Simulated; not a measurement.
# Ge5I3: what a guessed cell relaxes into, part 2 of 4

Where does this trial cell of Ge5I3 go when cell and atoms are let free?

DFT PBE, scalar-relativistic, plane waves, PAW. The steps go on from the part before.

**3. Rough relaxation on the coarse mesh**

The input, input.yaml:

```yaml
crystal:
  lattice:
    - [4.56188797, -5.19743202, 0.0]
    - [4.56188797, 5.19743202, 0.0]
    - [0.0, 0.0, 5.21673336]
  atoms:
    - { symbol: Ge, position: [0.5, 0.5, 0.0] }
    - { symbol: Ge, position: [0.5, 0.0, 0.0] }
    - { symbol: Ge, position: [0.0, 0.5, 0.0] }
    - { symbol: Ge, position: [0.2235008, 0.2235008, 0.5] }
    - { symbol: Ge, position: [0.7764992, 0.7764992, 0.5] }
    - { symbol: I, position: [0.0, 0.0, 0.0] }
    - { symbol: I, position: [0.27565859, 0.72434141, 0.5] }
    - { symbol: I, position: [0.72434141, 0.27565859, 0.5] }
basis:
  ecutwfc: 420
kpoints:
  mp_grid: { grid: [4, 4, 4] }
hamiltonian:
  xc: pbe
scf:
  occupations: { method: gaussian, width: 0.1 }
  lower_state_search: "off"
output:
  forces: true
  stress: true
  eigenvalues: true
relax:
  adjacent_minimum: "off"
  f_tol: 0.04
  max_steps: 70
  cell: { stress_tol: 0.4 }
```

Launch:

```
$ dft run input.yaml --threads 1 --pin off --max-ram 2560MiB --backend cpu --events-out ev --progress --plain --runs-dir out
```

The program printed:

```text
Warning: RAYON_NUM_THREADS=1 ignored (pool sized by the plan → 1); use --threads N
Engine: dft, aarch64-unknown-linux-gnu
Pseudopotentials: kind: paw
Pseudopotential: Ge, paw, valence charge 14, recommended cutoff 420 eV (normal), Ge.paw
Pseudopotential: I, paw, valence charge 17, recommended cutoff 420 eV (normal), I.paw
Functional definition: PBE
  parameter kappa = 0.804
  parameter beta = 0.06672455060314922
  exchange = pbe_x(kappa = kappa, mu = beta*pi^2/3)
  correlation = pbe_c(beta = beta)
Crystal: 8 atoms, lattice volume = 247.379 Å³
Basis set: ecut = 420 eV, 4859 PW (Γ), exchange–correlation on 96×96×72 points (8 copies of the dense FFT grid, shifted against one another)
Bands: 73, of which v1, the nominal top of the filled ones, is band 61 counted from 1 (60 counted from 0)
Symmetry: 8 space group operations
Space group: Cmmm (ITA 65), of the structure as read, at distance tolerance 6.3e-5 Å
k-points: 21 of 64
Non-local potential: Ge, projectors of the file, l = 0: 2, l = 1: 2, l = 2: 3, l = 3: 1
Non-local potential: I, projectors of the file, l = 0: 2, l = 1: 2, l = 2: 2, l = 3: 2
PAW form: soft (Blöchl's): semilocal exchange-correlation on the pseudo side does not see the compensation charge
PAW one-centre angular grid: Ge, 590 points (default); XC on 64 Gauss nodes
PAW one-centre angular grid: I, 590 points (default); XC on 64 Gauss nodes
Initial density: superposition of atomic densities (neutral atoms: chi_scale 0, normalization atom), corrected by the library's trained network
Initial wavefunctions: pseudopotential atomic-orbital guess
Functional: x = pbe(κ = 0.804, μ = 0.2195149727645171), c = pbe(β = 0.06672455060314922)
SCF iter   1: F=—  HF=-44008.534416 eV  |F-HF|=—  |Δ(HF+E_count)|=         —  Δρ=2.97e-3  dr2=1.10e-1  ethr=1.77e-3  ⟨swp⟩=9.2  Hψ=6177  notcnv=0
preconditioner: auto → Kerker (q_TF=auto, 2.422 Å⁻¹)  [metal: Δε(μ)=0.016 eV  Ē_g=7.500 eV  σ=0.100 eV  W_gap=0.09  n_scr=58 (ndim 8)  ℏωp=15.1 eV  f_vac=0.000  D(μ)=10.58/eV (n_scr^D=92)]
SCF iter   2: F=—  HF=-44008.518585 eV  |F-HF|=—  |Δ(HF+E_count)|=   1.58e-2  Δρ=1.71e-3  dr2=3.46e-2  ethr=9.07e-5  ⟨swp⟩=1.1  Hψ=1767  notcnv=0  defer=1
SCF iter   3: F=—  HF=-44008.513071 eV  |F-HF|=—  |Δ(HF+E_count)|=   5.51e-3  Δρ=6.95e-4  dr2=2.21e-3  ethr=2.86e-5  ⟨swp⟩=2.2  Hψ=2377  notcnv=0  defer=1
SCF iter   4: F=—  HF=-44008.512267 eV  |F-HF|=—  |Δ(HF+E_count)|=   8.04e-4  Δρ=3.48e-4  dr2=7.66e-4  ethr=1.83e-6  ⟨swp⟩=2.2  Hψ=2582  notcnv=0  defer=1
SCF iter   5: F=—  HF=-44008.512205 eV  |F-HF|=—  |Δ(HF+E_count)|=   6.12e-5  Δρ=1.70e-4  dr2=1.81e-4  ethr=6.33e-7  ⟨swp⟩=2.4  Hψ=2623  notcnv=0  defer=1
SCF iter   6: F=—  HF=-44008.512164 eV  |F-HF|=—  |Δ(HF+E_count)|=   4.17e-5  Δρ=8.30e-5  dr2=3.17e-5  ethr=1.50e-7  ⟨swp⟩=2.1  Hψ=2617  notcnv=0  defer=1
SCF iter   7: F=—  HF=-44008.512357 eV  |F-HF|=—  |Δ(HF+E_count)|=   1.93e-4  Δρ=2.38e-5  dr2=1.90e-6  ethr=2.62e-8  ⟨swp⟩=2.0  Hψ=2597  notcnv=0  defer=3
SCF iter   8: F=—  HF=-44008.512357 eV  |F-HF|=—  |Δ(HF+E_count)|=   1.33e-7  Δρ=7.02e-6  dr2=1.85e-7  ethr=1.57e-9  ⟨swp⟩=2.0  Hψ=2725  notcnv=0  defer=3
SCF iter   9: F=-44008.512357 eV  HF=-44008.512357 eV  |F-HF|=9.79e-8  |Δ(HF+E_count)|=   3.78e-8  Δρ=4.12e-6  dr2=5.71e-8  ethr=8.26e-11  ⟨swp⟩=10.8  Hψ=6295  notcnv=0
SCF 1 converged in 9 iterations: F = -44008.512357 eV  dr2 = 5.71e-8
relax step   1: F+E_penalty+E_count = -44008.51235712 eV  Δ(F+E_penalty+E_count) = +0.000e0 eV  max|allowed force component| = 1.901e-1 eV/Å  Δτ_max = 0.0000 Å  P = -4.415 GPa  Ω = 247.379 Å³  (9 SCF iters, dr2 threshold 1.00e-7 eV, accepted)
Crystal: 8 atoms, lattice volume = 224.440 Å³
Basis set: ecut = 420 eV, 4375 PW (Γ), exchange–correlation on 96×96×72 points (8 copies of the dense FFT grid, shifted against one another)
Initial density: handed on by an earlier stage of this run
Initial wavefunctions: those handed on with the density
iter 1 solved again at ethr=2.54e-4 eV; its pass at ethr=3.10e-3 eV (dr2=3.08e-1 eV) is discarded
SCF iter   1: F=—  HF=-44009.196085 eV  |F-HF|=—  |Δ(HF+E_count)|=         —  Δρ=5.95e-3  dr2=3.03e-1  ethr=2.54e-4  ⟨swp⟩=1.6  Hψ=7203  notcnv=0
preconditioner: auto → Kerker (q_TF=auto, 2.461 Å⁻¹)  [metal: Δε(μ)=0.028 eV  Ē_g=7.792 eV  σ=0.100 eV  W_gap=0.16  n_scr=56 (ndim 8)  ℏωp=15.9 eV  f_vac=0.000  D(μ)=8.30/eV (n_scr^D=66)]
SCF iter   2: F=—  HF=-44009.141996 eV  |F-HF|=—  |Δ(HF+E_count)|=   5.41e-2  Δρ=3.37e-3  dr2=1.07e-1  ethr=2.50e-4  ⟨swp⟩=2.0  Hψ=1580  notcnv=0
SCF iter   3: F=—  HF=-44009.115475 eV  |F-HF|=—  |Δ(HF+E_count)|=   2.65e-2  Δρ=9.88e-4  dr2=3.73e-3  ethr=8.80e-5  ⟨swp⟩=2.0  Hψ=2020  notcnv=0
SCF iter   4: F=—  HF=-44009.114582 eV  |F-HF|=—  |Δ(HF+E_count)|=   8.93e-4  Δρ=5.15e-4  dr2=1.04e-3  ethr=3.09e-6  ⟨swp⟩=2.0  Hψ=2715  notcnv=0  defer=1
SCF iter   5: F=—  HF=-44009.114522 eV  |F-HF|=—  |Δ(HF+E_count)|=   6.03e-5  Δρ=1.75e-4  dr2=1.67e-4  ethr=8.58e-7  ⟨swp⟩=2.0  Hψ=2127  notcnv=0  defer=1
SCF iter   6: F=—  HF=-44009.114650 eV  |F-HF|=—  |Δ(HF+E_count)|=   1.28e-4  Δρ=5.43e-5  dr2=1.25e-5  ethr=1.38e-7  ⟨swp⟩=2.0  Hψ=2434  notcnv=0  defer=1
SCF iter   7: F=—  HF=-44009.114652 eV  |F-HF|=—  |Δ(HF+E_count)|=   2.71e-6  Δρ=1.80e-5  dr2=1.13e-6  ethr=1.03e-8  ⟨swp⟩=2.0  Hψ=2429  notcnv=0  defer=1
SCF iter   8: F=-44009.114652 eV  HF=-44009.114652 eV  |F-HF|=5.86e-7  |Δ(HF+E_count)|=   1.71e-7  Δρ=1.02e-5  dr2=2.92e-7  ethr=6.61e-10  ⟨swp⟩=9.2  Hψ=6685  notcnv=0
SCF 2 converged in 8 iterations: F = -44009.114652 eV  dr2 = 2.92e-7
relax step   2: F+E_penalty+E_count = -44009.11465191 eV  Δ(F+E_penalty+E_count) = -6.023e-1 eV  max|allowed force component| = 2.215e-1 eV/Å  Δτ_max = 0.0394 Å  P = -2.451 GPa  Ω = 224.440 Å³  energy of the carried Pulay correction = +2.907e-3 eV  (8 SCF iters, dr2 threshold 8.00e-7 eV, accepted)
Crystal: 8 atoms, lattice volume = 208.809 Å³
Basis set: ecut = 420 eV, 4081 PW (Γ), exchange–correlation on 96×96×72 points (8 copies of the dense FFT grid, shifted against one another)
iter 1 solved again at ethr=2.18e-4 eV; its pass at ethr=3.10e-3 eV (dr2=2.63e-1 eV) is discarded
SCF iter   1: F=—  HF=-44009.474087 eV  |F-HF|=—  |Δ(HF+E_count)|=         —  Δρ=5.41e-3  dr2=2.62e-1  ethr=2.18e-4  ⟨swp⟩=1.9  Hψ=7297  notcnv=0
preconditioner: auto → Kerker (q_TF=auto, 2.491 Å⁻¹)  [metal: Δε(μ)=0.059 eV  Ē_g=8.146 eV  σ=0.100 eV  W_gap=0.30  n_scr=56 (ndim 8)  ℏωp=16.5 eV  f_vac=0.000  D(μ)=7.21/eV (n_scr^D=56)]
SCF iter   2: F=—  HF=-44009.435605 eV  |F-HF|=—  |Δ(HF+E_count)|=   3.85e-2  Δρ=3.18e-3  dr2=1.03e-1  ethr=2.16e-4  ⟨swp⟩=1.1  Hψ=1535  notcnv=0
SCF iter   3: F=—  HF=-44009.412815 eV  |F-HF|=—  |Δ(HF+E_count)|=   2.28e-2  Δρ=9.78e-4  dr2=3.71e-3  ethr=8.55e-5  ⟨swp⟩=2.0  Hψ=2008  notcnv=0
SCF iter   4: F=—  HF=-44009.411855 eV  |F-HF|=—  |Δ(HF+E_count)|=   9.59e-4  Δρ=5.31e-4  dr2=9.46e-4  ethr=3.06e-6  ⟨swp⟩=2.0  Hψ=2624  notcnv=0
SCF iter   5: F=—  HF=-44009.411736 eV  |F-HF|=—  |Δ(HF+E_count)|=   1.19e-4  Δρ=1.60e-4  dr2=1.31e-4  ethr=7.82e-7  ⟨swp⟩=2.0  Hψ=2236  notcnv=0
SCF iter   6: F=—  HF=-44009.411789 eV  |F-HF|=—  |Δ(HF+E_count)|=   5.26e-5  Δρ=5.09e-5  dr2=8.05e-6  ethr=1.08e-7  ⟨swp⟩=2.0  Hψ=2446  notcnv=0
SCF iter   7: F=—  HF=-44009.411791 eV  |F-HF|=—  |Δ(HF+E_count)|=   2.15e-6  Δρ=1.91e-5  dr2=8.19e-7  ethr=6.65e-9  ⟨swp⟩=2.0  Hψ=2456  notcnv=0
SCF iter   8: F=-44009.411790 eV  HF=-44009.411791 eV  |F-HF|=3.04e-7  |Δ(HF+E_count)|=   1.72e-7  Δρ=9.87e-6  dr2=2.50e-7  ethr=6.61e-10  ⟨swp⟩=8.2  Hψ=6368  notcnv=0
SCF 3 converged in 8 iterations: F = -44009.411790 eV  dr2 = 2.50e-7
relax step   3: F+E_penalty+E_count = -44009.41179042 eV  Δ(F+E_penalty+E_count) = -2.971e-1 eV  max|allowed force component| = 2.349e-1 eV/Å  Δτ_max = 0.0732 Å  P = -0.101 GPa  Ω = 208.809 Å³  energy of the carried Pulay correction = +5.056e-3 eV  (8 SCF iters, dr2 threshold 8.00e-7 eV, accepted)
[... from here on, the SCF cycles and remarks between the steps are left out ...]
relax step   4: F+E_penalty+E_count = -44009.82381227 eV  Δ(F+E_penalty+E_count) = -4.120e-1 eV  max|allowed force component| = 5.090e-1 eV/Å  Δτ_max = 0.2000 Å  P = +0.772 GPa  Ω = 204.168 Å³  energy of the carried Pulay correction = +5.722e-3 eV  (9 SCF iters, dr2 threshold 8.00e-7 eV, accepted)
relax step   5: F+E_penalty+E_count = -44010.26469206 eV  Δ(F+E_penalty+E_count) = -4.409e-1 eV  max|allowed force component| = 5.798e-1 eV/Å  Δτ_max = 0.1926 Å  P = +0.927 GPa  Ω = 202.304 Å³  energy of the carried Pulay correction = +5.994e-3 eV  (9 SCF iters, dr2 threshold 8.00e-7 eV, accepted)
relax step   6: F+E_penalty+E_count = -44010.50124483 eV  Δ(F+E_penalty+E_count) = -2.366e-1 eV  max|allowed force component| = 5.659e-1 eV/Å  Δτ_max = 0.1952 Å  P = +0.348 GPa  Ω = 205.515 Å³  energy of the carried Pulay correction = +5.527e-3 eV  (8 SCF iters, dr2 threshold 8.00e-7 eV, accepted)
relax step   7: F+E_penalty+E_count = -44010.62388789 eV  Δ(F+E_penalty+E_count) = -1.226e-1 eV  max|allowed force component| = 1.085e-1 eV/Å  Δτ_max = 0.1934 Å  P = +0.608 GPa  Ω = 207.919 Å³  energy of the carried Pulay correction = +5.182e-3 eV  (8 SCF iters, dr2 threshold 8.00e-7 eV, accepted)
relax step   8: F+E_penalty+E_count = -44010.66220749 eV  Δ(F+E_penalty+E_count) = -3.832e-2 eV  max|allowed force component| = 2.816e-1 eV/Å  Δτ_max = 0.1555 Å  P = -0.513 GPa  Ω = 218.785 Å³  energy of the carried Pulay correction = +3.667e-3 eV  (8 SCF iters, dr2 threshold 8.00e-7 eV, accepted)
relax step   9: F+E_penalty+E_count = -44010.67599673 eV  Δ(F+E_penalty+E_count) = -1.379e-2 eV  max|allowed force component| = 2.518e-1 eV/Å  Δτ_max = 0.0649 Å  P = -0.688 GPa  Ω = 217.829 Å³  energy of the carried Pulay correction = +3.798e-3 eV  (8 SCF iters, dr2 threshold 8.00e-7 eV, accepted)
relax step  10: F+E_penalty+E_count = -44010.69277665 eV  Δ(F+E_penalty+E_count) = -1.678e-2 eV  max|allowed force component| = 5.467e-2 eV/Å  Δτ_max = 0.0507 Å  P = +0.090 GPa  Ω = 214.874 Å³  energy of the carried Pulay correction = +4.204e-3 eV  (6 SCF iters, dr2 threshold 8.00e-7 eV, accepted)
relax step  11: F+E_penalty+E_count = -44010.69583956 eV  Δ(F+E_penalty+E_count) = -3.063e-3 eV  max|allowed force component| = 1.749e-2 eV/Å  Δτ_max = 0.0144 Å  P = +0.025 GPa  Ω = 214.908 Å³  energy of the carried Pulay correction = +4.200e-3 eV  (7 SCF iters, dr2 threshold 1.87e-7 eV, accepted)
Basis set: ecut = 420 eV, 4169 PW (Γ), exchange–correlation on 90×90×72 points (8 copies of the dense FFT grid, shifted against one another)
Initial wavefunctions: pseudopotential atomic-orbital guess (no wavefunctions were taken with the density)
iter 1 solved again at ethr=1.25e-7 eV; its pass at ethr=3.10e-3 eV (dr2=1.52e-4 eV) is discarded
SCF iter   1: F=—  HF=-44010.688183 eV  |F-HF|=—  |Δ(HF+E_count)|=         —  Δρ=4.25e-4  dr2=1.11e-5  ethr=1.25e-7  ⟨swp⟩=3.3  Hψ=10316  notcnv=0
preconditioner: auto → Kerker (q_TF=auto, 2.479 Å⁻¹)  [metal: Δε(μ)=0.095 eV  Ē_g=8.277 eV  σ=0.100 eV  W_gap=0.43  n_scr=54 (ndim 8)  ℏωp=16.2 eV  f_vac=0.003  D(μ)=3.24/eV (n_scr^D=18)]
SCF iter   2: F=—  HF=-44010.691337 eV  |F-HF|=—  |Δ(HF+E_count)|=   3.15e-3  Δρ=2.20e-4  dr2=4.91e-6  ethr=9.15e-9  ⟨swp⟩=2.0  Hψ=2491  notcnv=0
SCF iter   3: F=—  HF=-44010.692214 eV  |F-HF|=—  |Δ(HF+E_count)|=   8.77e-4  Δρ=6.12e-5  dr2=5.26e-7  ethr=4.06e-9  ⟨swp⟩=2.5  Hψ=2281  notcnv=0
SCF iter   4: F=—  HF=-44010.692284 eV  |F-HF|=—  |Δ(HF+E_count)|=   7.05e-5  Δρ=7.05e-6  dr2=4.75e-8  ethr=4.35e-10  ⟨swp⟩=2.0  Hψ=2490  notcnv=0
SCF iter   5: F=—  HF=-44010.692285 eV  |F-HF|=—  |Δ(HF+E_count)|=   6.85e-7  Δρ=1.26e-6  dr2=8.00e-9  ethr=3.93e-11  ⟨swp⟩=2.0  Hψ=2489  notcnv=0
SCF iter   6: F=-44010.692285 eV  HF=-44010.692285 eV  |F-HF|=1.47e-9  |Δ(HF+E_count)|=   3.24e-9  Δρ=6.18e-7  dr2=2.17e-9  ethr=4.23e-12  ⟨swp⟩=6.6  Hψ=5998  notcnv=0
SCF 12 converged in 6 iterations: F = -44010.692285 eV  dr2 = 2.17e-9
relax step  12: F+E_penalty+E_count = -44010.69228486 eV  Δ(F+E_penalty+E_count) = +3.555e-3 eV  max|allowed force component| = 1.743e-2 eV/Å  Δτ_max = 0.0000 Å  P = +0.022 GPa  Ω = 214.908 Å³  stress off target by 7.05e-2 GPa  SCF on the basis re-selected at this cell (its energy is not comparable with the rows above)  (6 SCF iters)
basis re-selected at this cell: Δ(F+E_penalty+E_count) = +3.555e-3 eV, ΔP = -0.003 GPa vs the last step (what re-selecting the basis moved, of the pressure what is left beyond the Pulay correction that the steps carried, after the strain that the cell walked since its last selection, with what the two solves' SCF thresholds leave and, on support functions, any second-order correction that the steps lacked; it is no measure of the basis error at this ecutwfc). The dense FFT grid was sized anew with the basis: this SCF ran on 45×45×36 points, the steps before it on 48×48×36, so part of this shift can come from that change (see relax.cell in the input reference). This SCF's stress stands 7.05e-2 GPa from its target on what of the cell is left free (relax.cell.stress_tol is 4.00e-1 GPa) and its largest allowed force component is 1.74e-2 eV/Å (relax.f_tol is 4.00e-2 eV/Å): within both
SCF converged after 6 iterations
Free energy (F): -44010.692285 eV
Harris-Foulkes:  -44010.692285 eV  (|F-HF|=1.47e-9)
Internal energy: -44010.676111 eV  (E = F + TS)
E sigma→0 (E₀):  -44010.684198 eV
Entropy (-TS):   -0.016174 eV (-2.022 meV/atom)
Fermi energy:    8.829944 eV
--- Per-component energies (eV) ---
  E_band       = -1773.428729
  E_kinetic    = 1109.673623
  E_local      = -16850.313425  (includes V_loc(G=0)·N_el)
  E_nonlocal   = 1793.125295
  E_hartree    = 7818.670838
  E_xc         = -758.078228
  E_vxc        = -702.456767  (∫ρ·V_xc dr)
  E_paw        = -24518.825593  (= ΣΔE_a)
  E_vpaw       = -2760.802255  (= ΣTr[D̂ρ^β])
  E_aug_tail   = 0.001499  (compensation charges beyond the density's cutoff)
  E_ewald      = -12604.930121
  E_smearing   = -0.016174  (= −TS)
  E_closure    = 0.000000  (closes the sum)
  Σ components = -44010.692285   (vs F -44010.692285, Δ=0.00e0)
--- Forces (eV/Å), atoms counted from 1 ---
  atom   1  Ge     0.00000000     0.00000000     0.00000000
  atom   2  Ge     0.00000000     0.00000000     0.00000000
  atom   3  Ge    -0.00000000     0.00000000     0.00000000
  atom   4  Ge    -0.00235997    -0.00000000     0.00000000
  atom   5  Ge     0.00235997     0.00000000    -0.00000000
  atom   6  I     -0.00000000     0.00000000     0.00000000
  atom   7  I      0.00000000    -0.01742733    -0.00000000
  atom   8  I     -0.00000000     0.01742733     0.00000000
  max |Σ_I F_I| component: 3.47e-18 eV/Å
--- Stress (GPa, compression-positive) ---
       -0.031856      -0.000000       0.000000
       -0.000000       0.070521      -0.000000
        0.000000      -0.000000       0.026214
  P = ⅓ Tr σ = 0.0216 GPa (0.216 kbar)
--- Band table (eV; the first three rows and the last of 21) ---
  k-point 0: bands = ["-36.9867", "-36.9849", "-36.9843", "-36.9839", "-36.9784", "-36.9780", "-36.9743", "-36.9743", "-36.9739", "-36.9737", "-36.4750", "-36.4704", "-36.4088", "-36.3726", "-36.3596", "-16.5171", "-16.5163", "-16.5150", "-16.5145", "-16.4455", "-16.4445", "-16.4437", "-16.4390", "-16.4209", "-16.4196", "-15.9333", "-15.9015", "-15.8972", "-15.8888", "-15.8853", "-15.8473", "-15.8266", "-15.8092", "-15.7605", "-15.7279", "-15.7278", "-15.7172", "-15.7098", "-15.6919", "-15.6897", "-5.3938", "-4.4482", "-3.8391", "-0.9833", "0.5754", "0.9996", "1.6871", "3.2663", "3.3929", "3.4868", "4.8782", "5.0944", "5.1784", "5.2576", "5.5199", "6.4671", "6.5849", "7.0103", "7.0916", "8.2782", "8.9874", "9.1293", "9.2636", "10.9470", "11.6431", "11.7702", "11.8361", "12.4717", "12.7424", "12.8512", "13.3445", "13.3505", "14.5330"]
  k-point 1: bands = ["-36.9868", "-36.9849", "-36.9843", "-36.9839", "-36.9784", "-36.9780", "-36.9743", "-36.9743", "-36.9739", "-36.9737", "-36.4750", "-36.4704", "-36.4088", "-36.3726", "-36.3596", "-16.5170", "-16.5164", "-16.5151", "-16.5145", "-16.4455", "-16.4446", "-16.4437", "-16.4390", "-16.4208", "-16.4195", "-15.9319", "-15.9038", "-15.8964", "-15.8891", "-15.8856", "-15.8460", "-15.8266", "-15.8172", "-15.7570", "-15.7285", "-15.7275", "-15.7271", "-15.7104", "-15.6855", "-15.6809", "-5.2482", "-4.4160", "-3.9781", "-0.8038", "0.3614", "0.7724", "1.8656", "2.5241", "3.4957", "3.9859", "4.0003", "4.2822", "4.8066", "5.2332", "6.0200", "6.4165", "7.4789", "7.6630", "7.7859", "8.2277", "9.1821", "9.7021", "10.8147", "10.8436", "11.2625", "11.5898", "11.9000", "12.4224", "12.7678", "12.8716", "13.3799", "13.9144", "14.1505"]
  k-point 2: bands = ["-36.9867", "-36.9849", "-36.9843", "-36.9839", "-36.9784", "-36.9780", "-36.9743", "-36.9743", "-36.9738", "-36.9737", "-36.4750", "-36.4704", "-36.4088", "-36.3726", "-36.3596", "-16.5169", "-16.5165", "-16.5151", "-16.5144", "-16.4455", "-16.4446", "-16.4437", "-16.4390", "-16.4208", "-16.4195", "-15.9304", "-15.9060", "-15.8956", "-15.8894", "-15.8859", "-15.8443", "-15.8265", "-15.8250", "-15.7518", "-15.7363", "-15.7292", "-15.7272", "-15.7110", "-15.6797", "-15.6745", "-5.0472", "-4.3829", "-4.1800", "-0.4131", "-0.2472", "1.0403", "1.9659", "2.0993", "3.2206", "3.2566", "4.0728", "4.1120", "4.3079", "5.4673", "6.5497", "6.6871", "7.7852", "7.8492", "8.4110", "8.6751", "9.3562", "10.1500", "11.3203", "11.3219", "11.9330", "11.9411", "11.9724", "11.9772", "12.0258", "13.1570", "13.6271", "14.0444", "14.0887"]
  k-point 20: bands = ["-36.9867", "-36.9849", "-36.9843", "-36.9839", "-36.9784", "-36.9780", "-36.9743", "-36.9743", "-36.9738", "-36.9737", "-36.4750", "-36.4704", "-36.4088", "-36.3726", "-36.3596", "-16.5168", "-16.5165", "-16.5151", "-16.5145", "-16.4455", "-16.4445", "-16.4434", "-16.4392", "-16.4203", "-16.4188", "-15.9302", "-15.9062", "-15.8956", "-15.8894", "-15.8857", "-15.8442", "-15.8266", "-15.8250", "-15.7518", "-15.7364", "-15.7294", "-15.7281", "-15.7111", "-15.6800", "-15.6745", "-4.8372", "-4.5267", "-4.0742", "-0.8458", "-0.2948", "0.4574", "0.6773", "1.3331", "4.8923", "4.9735", "5.1272", "5.2014", "6.1484", "6.3055", "6.5967", "6.9544", "7.5315", "8.4550", "8.5577", "8.5621", "8.5969", "9.0692", "9.3492", "9.7077", "9.9728", "10.1020", "10.7341", "10.9516", "11.1112", "11.1948", "12.0866", "13.1539", "14.2759"]
--- Relaxed structure (11 steps of the walk, 11 accepted, 1 SCFs on fresh bases) ---
  F+E_penalty+E_count = -44010.69228486 eV   max|allowed force component| = 1.743e-2 eV/Å   (the final SCF, on the basis selected at the relaxed cell)
  cell:  # Å, volume = 214.9083 Å³
    - [3.9046546574072405, -5.167548817053434, -4.353641188604692e-18]
    - [3.9046546574072405, 5.167548817053434, 4.353641188604646e-18]
    - [-2.640801227014046e-32, 4.3698090015738205e-18, 5.325447018873231]
  atoms:
    - { symbol: Ge, position: [0.5000000000000001, 0.5000000000000001, -2.995269805492771e-35] }
    - { symbol: Ge, position: [0.5000000000000001, 1.7282813378135185e-37, 9.62964972193618e-35] }
    - { symbol: Ge, position: [1.7282813378135277e-37, 0.5000000000000001, -9.62964972193618e-35] }
    - { symbol: Ge, position: [0.3335238293711624, 0.3335238293711624, 0.49999999999999994] }
    - { symbol: Ge, position: [0.6664761706288377, 0.6664761706288377, 0.49999999999999994] }
    - { symbol: I, position: [2.6143175754797287e-19, 2.6143175754797287e-19, -4.614789111023386e-36] }
    - { symbol: I, position: [0.23708717165711896, 0.7629128283428812, 0.49999999999999994] }
    - { symbol: I, position: [0.7629128283428812, 0.23708717165711896, 0.49999999999999994] }
```

Run time: 11 min. Hardware: 1 thread of Arm Neoverse N1, shared host; peak memory 0.67 GiB.

The steps of the relaxation:

```
step  E - E(step 1) (eV/cell)  largest force component (eV/Å)  pressure (GPa)  volume (Å³)
   1                   0.0000                          0.1901           -4.42       247.38
   2                  -0.6023                          0.2215           -2.45       224.44
   3                  -0.8994                          0.2349           -0.10       208.81
   4                  -1.3115                          0.5090            0.77       204.17
   5                  -1.7523                          0.5798            0.93       202.30
   6                  -1.9889                          0.5659            0.35       205.52
   7                  -2.1115                          0.1085            0.61       207.92
   8                  -2.1499                          0.2816           -0.51       218.79
   9                  -2.1636                          0.2518           -0.69       217.83
  10                  -2.1804                          0.0547            0.09       214.87
  11                  -2.1835                          0.0175            0.02       214.91
  12                  -2.1799                          0.0174            0.02       214.91
```

Step 1 is the start. Step 12 repeats the geometry before it on a plane-wave basis chosen anew for that cell, so its energy need not be comparable with the rows above.

Lengths and angles in the start's conventional setting:

|  | before | after | change |
| --- | --- | --- | --- |
| a (Å) | 9.124 | 7.809 | -14.4 % |
| b (Å) | 10.395 | 10.335 | -0.6 % |
| c (Å) | 5.217 | 5.325 | +2.1 % |
| volume (Å³/atom) | 30.92 | 26.86 | -13.1 % |
| shortest distance (Å) | 3.311 | 2.600 | -21.5 % |
| space group (0.01 Å) | Cmmm | Cmmm | same |

Forces and stress were held to the start's 8 operations: a distortion of lower symmetry was not tested.

(Continued in part 3 of 4.)
